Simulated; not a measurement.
# SiBr (doublet): PBE, BLYP, r2SCAN, B97M-V, PBE0, B3LYP, wB97M-V, B2PLYP over vertical spin and charge gaps, def2-QZVPP, part 2 of 3

Gaussian basis; def2-QZVPP, all electrons in the functionals, frozen cores in the correlation of double hybrids and RPA. Earlier steps stand in the parts before.

## 14. B97M-V, charge 0, doublet

Contents of in.yaml:

```yaml
crystal:
  periodic: [false, false, false]
  atoms:
    - {symbol: Si, position_ang: [0.000000, 0.000000, 0.000000]}
    - {symbol: Br, position_ang: [0.000000, 0.000000, 2.231500]}
basis:
  gaussian: {orbitals: "def2-QZVPP.json"}
magnetization: {spin_polarized: true, initial_magnetization: 1}
hamiltonian: {xc: {name: B97M-V}}
```

Launch:

```sh
> dft run in.yaml --threads 1 --pin off --events-out ev --progress --plain --max-ram 2393MiB
```

Log (excerpt; [...] marks lines left out):

```text
Functional definition: B97M-V
  name "B97M-V"
  cite "Mardirossian & Head-Gordon, J. Chem. Phys. 142, 074111 (2015) doi:10.1063/1.4907719"
  cite "Becke, J. Chem. Phys. 107, 8554 (1997) doi:10.1063/1.475007"
  cite "Vydrov & Van Voorhis, J. Chem. Phys. 133, 244103 (2010) doi:10.1063/1.3521275"
  # Of w^i u^j: cxij and so on, Table III.
[...]
  gx(w, u) = cx00 + cx01*u + cx02*u^2 + (cx10 + cx11*u)*w
[...]
  gos(w, u) = cos00 + cos01*u + cos03*u^3 + cos10*w + cos32*w^3*u^2
[...]
      + integral(e_c_pw_mod_opposite_spin*gos(b97_w_opposite, b97_u_opposite)) + vv10(b, c)
826 factors; their error is unknown
[...]
mean field -77910.08577604 eV, -2863.1428429164 hartree, gradient 8.4e-5 eV, S^2 0.755985; 1 other end points of the search recorded, 0 dependent functions left out
reference -77910.08582162 eV, -2863.1428445915 hartree; 25, 24 occupied and 134, 135 virtual orbitals, 826 factors
Total energy: -77910.08582162 eV, -2863.1428445915 hartree
```

It took 20 s on 1 thread of Arm Neoverse V2, shared host; peak memory 0.35 GiB.

From the report: ⟨S²⟩ of the determinant 0.756 (pure doublet: 0.75).

## 15. B97M-V, charge 0, quartet

in.yaml: that of step 14 with these lines changed.

```diff
@@ -7,3 +7,3 @@
   gaussian: {orbitals: "def2-QZVPP.json"}
-magnetization: {spin_polarized: true, initial_magnetization: 1}
+magnetization: {spin_polarized: true, initial_magnetization: 3}
 hamiltonian: {xc: {name: B97M-V}}
```

Same command.

Log (excerpt; [...] marks lines left out):

```text
Functional definition: B97M-V
  name "B97M-V"
  cite "Mardirossian & Head-Gordon, J. Chem. Phys. 142, 074111 (2015) doi:10.1063/1.4907719"
  cite "Becke, J. Chem. Phys. 107, 8554 (1997) doi:10.1063/1.475007"
  cite "Vydrov & Van Voorhis, J. Chem. Phys. 133, 244103 (2010) doi:10.1063/1.3521275"
  # Of w^i u^j: cxij and so on, Table III.
[...]
  gx(w, u) = cx00 + cx01*u + cx02*u^2 + (cx10 + cx11*u)*w
[...]
  gos(w, u) = cos00 + cos01*u + cos03*u^3 + cos10*w + cos32*w^3*u^2
[...]
      + integral(e_c_pw_mod_opposite_spin*gos(b97_w_opposite, b97_u_opposite)) + vv10(b, c)
826 factors; their error is unknown
[...]
mean field -77907.20592648 eV, -2863.0370103972 hartree, gradient 5.1e-5 eV, S^2 3.753337; 3 other end points of the search recorded, 0 dependent functions left out
reference -77907.20597365 eV, -2863.0370121309 hartree; 26, 23 occupied and 133, 136 virtual orbitals, 826 factors
Total energy: -77907.20597365 eV, -2863.0370121309 hartree
```

It took 24 s on 1 thread of Arm Neoverse V2, shared host; peak memory 0.38 GiB.

From the report: ⟨S²⟩ of the determinant 3.753 (pure quartet: 3.75).

From charge 0, doublet: +2.880 eV.

## 16. B97M-V, charge 1, singlet

in.yaml: that of step 15 with these lines changed.

```diff
@@ -7,3 +7,3 @@
   gaussian: {orbitals: "def2-QZVPP.json"}
-magnetization: {spin_polarized: true, initial_magnetization: 3}
+total_charge: 1
 hamiltonian: {xc: {name: B97M-V}}
```

Same command.

Log (excerpt; [...] marks lines left out):

```text
Functional definition: B97M-V
  name "B97M-V"
  cite "Mardirossian & Head-Gordon, J. Chem. Phys. 142, 074111 (2015) doi:10.1063/1.4907719"
  cite "Becke, J. Chem. Phys. 107, 8554 (1997) doi:10.1063/1.475007"
  cite "Vydrov & Van Voorhis, J. Chem. Phys. 133, 244103 (2010) doi:10.1063/1.3521275"
  # Of w^i u^j: cxij and so on, Table III.
[...]
  gx(w, u) = cx00 + cx01*u + cx02*u^2 + (cx10 + cx11*u)*w
[...]
  gos(w, u) = cos00 + cos01*u + cos03*u^3 + cos10*w + cos32*w^3*u^2
[...]
      + integral(e_c_pw_mod_opposite_spin*gos(b97_w_opposite, b97_u_opposite)) + vv10(b, c)
826 factors; their error is unknown
[...]
mean field -77902.72014035 eV, -2862.8721607975 hartree, gradient 2.7e-5 eV, S^2 0.000000; 0 other end points of the search recorded, 0 dependent functions left out
reference -77902.72018857 eV, -2862.8721625697 hartree; 24, 24 occupied and 135, 135 virtual orbitals, 826 factors
Total energy: -77902.72018857 eV, -2862.8721625697 hartree
```

Run time: 7 s. Hardware: 1 thread of Arm Neoverse V2, shared host.

From charge 0, doublet: +7.366 eV.

## 17. B97M-V, charge 1, triplet

in.yaml: that of step 16 with these lines changed.

```diff
@@ -8,2 +8,3 @@
 total_charge: 1
+magnetization: {spin_polarized: true, initial_magnetization: 2}
 hamiltonian: {xc: {name: B97M-V}}
```

Same command.

Log (excerpt; [...] marks lines left out):

```text
Functional definition: B97M-V
  name "B97M-V"
  cite "Mardirossian & Head-Gordon, J. Chem. Phys. 142, 074111 (2015) doi:10.1063/1.4907719"
  cite "Becke, J. Chem. Phys. 107, 8554 (1997) doi:10.1063/1.475007"
  cite "Vydrov & Van Voorhis, J. Chem. Phys. 133, 244103 (2010) doi:10.1063/1.3521275"
  # Of w^i u^j: cxij and so on, Table III.
[...]
  gx(w, u) = cx00 + cx01*u + cx02*u^2 + (cx10 + cx11*u)*w
[...]
  gos(w, u) = cos00 + cos01*u + cos03*u^3 + cos10*w + cos32*w^3*u^2
[...]
      + integral(e_c_pw_mod_opposite_spin*gos(b97_w_opposite, b97_u_opposite)) + vv10(b, c)
826 factors; their error is unknown
[...]
mean field -77899.31822389 eV, -2862.7471426737 hartree, gradient 6.7e-6 eV, S^2 2.007493; 11 other end points of the search recorded, 0 dependent functions left out
reference -77899.31827788 eV, -2862.7471446575 hartree; 25, 23 occupied and 134, 136 virtual orbitals, 826 factors
Total energy: -77899.31827788 eV, -2862.7471446575 hartree
```

Wall time 64 s (1 thread of Arm Neoverse V2, shared host); peak memory 0.43 GiB.

From the report: ⟨S²⟩ of the determinant 2.007 (pure triplet: 2.00).

From charge 0, doublet: +10.768 eV.

## 18. PBE0, charge 0, doublet

Contents of in.yaml:

```yaml
crystal:
  periodic: [false, false, false]
  atoms:
    - {symbol: Si, position_ang: [0.000000, 0.000000, 0.000000]}
    - {symbol: Br, position_ang: [0.000000, 0.000000, 2.231500]}
basis:
  gaussian: {orbitals: "def2-QZVPP.json"}
magnetization: {spin_polarized: true, initial_magnetization: 1}
hamiltonian: {xc: {name: PBE0}}
output: {orbitals: {seedname: orbitals}}
```

The command is unchanged.

Log (excerpt; [...] marks lines left out):

```text
Functional definition: PBE0
  name "PBE0"
  cite "Adamo & Barone, J. Chem. Phys. 110, 6158 (1999) doi:10.1063/1.478522"
  cite "Perdew, Burke & Ernzerhof, Phys. Rev. Lett. 77, 3865 (1996) doi:10.1103/PhysRevLett.77.3865"
  parent pbe
[...]
924 factors; their error is unknown
[...]
mean field -77913.48018686 eV, -2863.2675852134 hartree, gradient 1.8e-5 eV, S^2 0.757724; 0 other end points of the search recorded, 0 dependent functions left out
reference -77913.48021002 eV, -2863.2675860645 hartree; 25, 24 occupied and 134, 135 virtual orbitals, 924 factors
Total energy: -77913.48021002 eV, -2863.2675860645 hartree
```

Run time: 6.5 s. Hardware: 1 thread of Arm Neoverse V2, shared host; peak memory 0.35 GiB.

From the report: ⟨S²⟩ of the determinant 0.758 (pure doublet: 0.75).

## 19. PBE0, charge 0, quartet

in.yaml: that of step 18 with these lines changed.

```diff
@@ -7,3 +7,3 @@
   gaussian: {orbitals: "def2-QZVPP.json"}
-magnetization: {spin_polarized: true, initial_magnetization: 1}
+magnetization: {spin_polarized: true, initial_magnetization: 3}
 hamiltonian: {xc: {name: PBE0}}
```

The command is unchanged.

Log (excerpt; [...] marks lines left out):

```text
Functional definition: PBE0
  name "PBE0"
  cite "Adamo & Barone, J. Chem. Phys. 110, 6158 (1999) doi:10.1063/1.478522"
  cite "Perdew, Burke & Ernzerhof, Phys. Rev. Lett. 77, 3865 (1996) doi:10.1103/PhysRevLett.77.3865"
  parent pbe
[...]
924 factors; their error is unknown
[...]
mean field -77910.73114610 eV, -2863.1665598288 hartree, gradient 2.8e-5 eV, S^2 3.753051; 0 other end points of the search recorded, 0 dependent functions left out
reference -77910.73117064 eV, -2863.1665607308 hartree; 26, 23 occupied and 133, 136 virtual orbitals, 924 factors
Total energy: -77910.73117064 eV, -2863.1665607308 hartree
```

It took 5.5 s on 1 thread of Arm Neoverse V2, shared host; peak memory 0.36 GiB.

From the report: ⟨S²⟩ of the determinant 3.753 (pure quartet: 3.75).

From charge 0, doublet: +2.749 eV.

## 20. PBE0, charge 1, singlet

in.yaml: that of step 19 with these lines changed.

```diff
@@ -7,3 +7,3 @@
   gaussian: {orbitals: "def2-QZVPP.json"}
-magnetization: {spin_polarized: true, initial_magnetization: 3}
+total_charge: 1
 hamiltonian: {xc: {name: PBE0}}
```

The command is unchanged.

Log (excerpt; [...] marks lines left out):

```text
Functional definition: PBE0
  name "PBE0"
  cite "Adamo & Barone, J. Chem. Phys. 110, 6158 (1999) doi:10.1063/1.478522"
  cite "Perdew, Burke & Ernzerhof, Phys. Rev. Lett. 77, 3865 (1996) doi:10.1103/PhysRevLett.77.3865"
  parent pbe
[...]
924 factors; their error is unknown
[...]
mean field -77905.96788491 eV, -2862.9915132089 hartree, gradient 2.7e-5 eV, S^2 0.000000; 0 other end points of the search recorded, 0 dependent functions left out
reference -77905.96790977 eV, -2862.9915141224 hartree; 24, 24 occupied and 135, 135 virtual orbitals, 924 factors
Total energy: -77905.96790977 eV, -2862.9915141224 hartree
```

Run time: 2.9 s. Hardware: 1 thread of Arm Neoverse V2, shared host; peak memory 0.28 GiB.

From charge 0, doublet: +7.512 eV.

## 21. PBE0, charge 1, triplet

in.yaml: that of step 20 with these lines changed.

```diff
@@ -8,2 +8,3 @@
 total_charge: 1
+magnetization: {spin_polarized: true, initial_magnetization: 2}
 hamiltonian: {xc: {name: PBE0}}
```

Launched as before.

Log (excerpt; [...] marks lines left out):

```text
Functional definition: PBE0
  name "PBE0"
  cite "Adamo & Barone, J. Chem. Phys. 110, 6158 (1999) doi:10.1063/1.478522"
  cite "Perdew, Burke & Ernzerhof, Phys. Rev. Lett. 77, 3865 (1996) doi:10.1103/PhysRevLett.77.3865"
  parent pbe
[...]
924 factors; their error is unknown
[...]
mean field -77902.72483924 eV, -2862.8723334785 hartree, gradient 6.2e-6 eV, S^2 2.008213; 2 other end points of the search recorded, 0 dependent functions left out
reference -77902.72486770 eV, -2862.8723345247 hartree; 25, 23 occupied and 134, 136 virtual orbitals, 924 factors
Total energy: -77902.72486770 eV, -2862.8723345247 hartree
```

Wall time 9.5 s (1 thread of Arm Neoverse V2, shared host); peak memory 0.36 GiB.

From the report: ⟨S²⟩ of the determinant 2.008 (pure triplet: 2.00).

From charge 0, doublet: +10.755 eV.

## 22. B3LYP, charge 0, doublet

Contents of in.yaml:

```yaml
crystal:
  periodic: [false, false, false]
  atoms:
    - {symbol: Si, position_ang: [0.000000, 0.000000, 0.000000]}
    - {symbol: Br, position_ang: [0.000000, 0.000000, 2.231500]}
basis:
  gaussian: {orbitals: "def2-QZVPP.json"}
magnetization: {spin_polarized: true, initial_magnetization: 1}
hamiltonian: {xc: {name: B3LYP}}
```

Same command.

Log (excerpt; [...] marks lines left out):

```text
Functional definition: B3LYP
  name "B3LYP"
  cite "Stephens, Devlin, Chabalowski & Frisch, J. Phys. Chem. 98, 11623 (1994) doi:10.1021/j100096a001"
  cite "Becke, Phys. Rev. A 38, 3098 (1988) doi:10.1103/PhysRevA.38.3098"
  cite "Lee, Yang & Parr, Phys. Rev. B 37, 785 (1988) doi:10.1103/PhysRevB.37.785"
  cite "Vosko, Wilk & Nusair, Can. J. Phys. 58, 1200 (1980) doi:10.1139/p80-159"
[...]
914 factors; their error is unknown
[...]
mean field -77926.26877536 eV, -2863.7375571723 hartree, gradient 6.4e-5 eV, S^2 0.755336; 1 other end points of the search recorded, 0 dependent functions left out
reference -77926.26895424 eV, -2863.7375637462 hartree; 25, 24 occupied and 134, 135 virtual orbitals, 914 factors
Total energy: -77926.26895424 eV, -2863.7375637462 hartree
```

Run time: 9 s. Hardware: 1 thread of Arm Neoverse V2, shared host; peak memory 0.36 GiB.

From the report: ⟨S²⟩ of the determinant 0.755 (pure doublet: 0.75).

## 23. B3LYP, charge 0, quartet

in.yaml: that of step 22 with these lines changed.

```diff
@@ -7,3 +7,3 @@
   gaussian: {orbitals: "def2-QZVPP.json"}
-magnetization: {spin_polarized: true, initial_magnetization: 1}
+magnetization: {spin_polarized: true, initial_magnetization: 3}
 hamiltonian: {xc: {name: B3LYP}}
```

Same command.

Log (excerpt; [...] marks lines left out):

```text
Functional definition: B3LYP
  name "B3LYP"
  cite "Stephens, Devlin, Chabalowski & Frisch, J. Phys. Chem. 98, 11623 (1994) doi:10.1021/j100096a001"
  cite "Becke, Phys. Rev. A 38, 3098 (1988) doi:10.1103/PhysRevA.38.3098"
  cite "Lee, Yang & Parr, Phys. Rev. B 37, 785 (1988) doi:10.1103/PhysRevB.37.785"
  cite "Vosko, Wilk & Nusair, Can. J. Phys. 58, 1200 (1980) doi:10.1139/p80-159"
[...]
914 factors; their error is unknown
[...]
mean field -77923.22642927 eV, -2863.6257530159 hartree, gradient 5.9e-5 eV, S^2 3.752846; 1 other end points of the search recorded, 0 dependent functions left out
reference -77923.22660557 eV, -2863.6257594948 hartree; 26, 23 occupied and 133, 136 virtual orbitals, 914 factors
Total energy: -77923.22660557 eV, -2863.6257594948 hartree
```

It took 6 s on 1 thread of Arm Neoverse V2, shared host; peak memory 0.35 GiB.

From the report: ⟨S²⟩ of the determinant 3.753 (pure quartet: 3.75).

From charge 0, doublet: +3.042 eV.

## 24. B3LYP, charge 1, singlet

in.yaml: that of step 23 with these lines changed.

```diff
@@ -7,3 +7,3 @@
   gaussian: {orbitals: "def2-QZVPP.json"}
-magnetization: {spin_polarized: true, initial_magnetization: 3}
+total_charge: 1
 hamiltonian: {xc: {name: B3LYP}}
```

The command is unchanged.

Log (excerpt; [...] marks lines left out):

```text
Functional definition: B3LYP
  name "B3LYP"
  cite "Stephens, Devlin, Chabalowski & Frisch, J. Phys. Chem. 98, 11623 (1994) doi:10.1021/j100096a001"
  cite "Becke, Phys. Rev. A 38, 3098 (1988) doi:10.1103/PhysRevA.38.3098"
  cite "Lee, Yang & Parr, Phys. Rev. B 37, 785 (1988) doi:10.1103/PhysRevB.37.785"
  cite "Vosko, Wilk & Nusair, Can. J. Phys. 58, 1200 (1980) doi:10.1139/p80-159"
[...]
914 factors; their error is unknown
[...]
mean field -77918.84358399 eV, -2863.4646864224 hartree, gradient 8.0e-6 eV, S^2 0.000000; 0 other end points of the search recorded, 0 dependent functions left out
reference -77918.84377448 eV, -2863.4646934230 hartree; 24, 24 occupied and 135, 135 virtual orbitals, 914 factors
Total energy: -77918.84377448 eV, -2863.4646934230 hartree
```

Run time: 3.4 s. Hardware: 1 thread of Arm Neoverse V2, shared host; peak memory 0.28 GiB.

From charge 0, doublet: +7.425 eV.

## 25. B3LYP, charge 1, triplet

in.yaml: that of step 24 with these lines changed.

```diff
@@ -8,2 +8,3 @@
 total_charge: 1
+magnetization: {spin_polarized: true, initial_magnetization: 2}
 hamiltonian: {xc: {name: B3LYP}}
```

Same command.

Log (excerpt; [...] marks lines left out):

```text
Functional definition: B3LYP
  name "B3LYP"
  cite "Stephens, Devlin, Chabalowski & Frisch, J. Phys. Chem. 98, 11623 (1994) doi:10.1021/j100096a001"
  cite "Becke, Phys. Rev. A 38, 3098 (1988) doi:10.1103/PhysRevA.38.3098"
  cite "Lee, Yang & Parr, Phys. Rev. B 37, 785 (1988) doi:10.1103/PhysRevB.37.785"
  cite "Vosko, Wilk & Nusair, Can. J. Phys. 58, 1200 (1980) doi:10.1139/p80-159"
[...]
914 factors; their error is unknown
[...]
mean field -77915.42379093 eV, -2863.3390113456 hartree, gradient 8.9e-6 eV, S^2 2.005888; 6 other end points of the search recorded, 0 dependent functions left out
reference -77915.42398677 eV, -2863.3390185425 hartree; 25, 23 occupied and 134, 136 virtual orbitals, 914 factors
Total energy: -77915.42398677 eV, -2863.3390185425 hartree
```

Wall time 20 s (1 thread of Arm Neoverse V2, shared host); peak memory 0.38 GiB.

From the report: ⟨S²⟩ of the determinant 2.006 (pure triplet: 2.00).

From charge 0, doublet: +10.845 eV.

[end of part 2 of 3]
